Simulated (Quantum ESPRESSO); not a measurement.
Here is a Quantum ESPRESSO 7.5 calculation.

pw.in

```
&CONTROL
  calculation = 'scf'
  prefix = 'pwscf'
  outdir = './tmp'
  pseudo_dir = './pseudo'
  tprnfor = .true.
  tstress = .true.
  disk_io = 'nowf'
/
&SYSTEM
  ibrav = 0
  nat = 4
  ntyp = 3
  ecutwfc = 56
  ecutrho = 448
  nbnd = 32
  occupations = 'smearing'
  smearing = 'fd'
  degauss = 0.00367493
/
&ELECTRONS
  conv_thr = 8d-10
  electron_maxstep = 120
  mixing_beta = 0.5
/
ATOMIC_SPECIES
Sb   121.7600 sb_pbesol_v1.4.uspp.F.UPF
In   114.8180 in_pbesol_v1.4.uspp.F.UPF
Al    26.9815 al_pbesol_v1.uspp.F.UPF
CELL_PARAMETERS angstrom
   4.5061655400    0.0000000000    0.0000000000
   0.0000000000    4.5061655400    0.0000000000
   0.0000000000    0.0000000000    6.3488229900
ATOMIC_POSITIONS crystal
Sb     0.4822570000    0.0038190000    0.7703190000
Sb    -0.0015250000    0.5019070000    0.2334570000
In     0.5007320000    0.4935350000    0.5052990000
Al    -0.0033190000    0.0074580000   -0.0007470000
K_POINTS automatic
6 6 4 0 0 0
```

Potentials or basis: GBRV 1.5 PBEsol.

Command:

```sh
$ OMP_NUM_THREADS=1 mpirun -n 2 pw.x -nk 2 -in pw.in > pw.out
```

Q: Estimate the band gap on the k mesh.

A: 0.36 eV, direct.

Q: What does it give for the pressure?

A: -0.8 GPa.

Q: What does it give for the largest force?

A: 0.590 eV/Å.

Stress tensor (GPa, compression positive):
```
-0.79  0.01 -0.63
 0.01 -0.74 -0.22
-0.63 -0.22 -0.74
```

Caveat: spin-orbit coupling is left out, which moves the levels of the heavy elements. A k mesh can miss the band edges.

The PBEsol single point behind this (4 atoms in its input) took 3 min (wall time) on 2 MPI ranks of Intel Xeon Platinum 8259CL (Skylake/Cascade Lake). The host was shared with other jobs, which can slow a run.
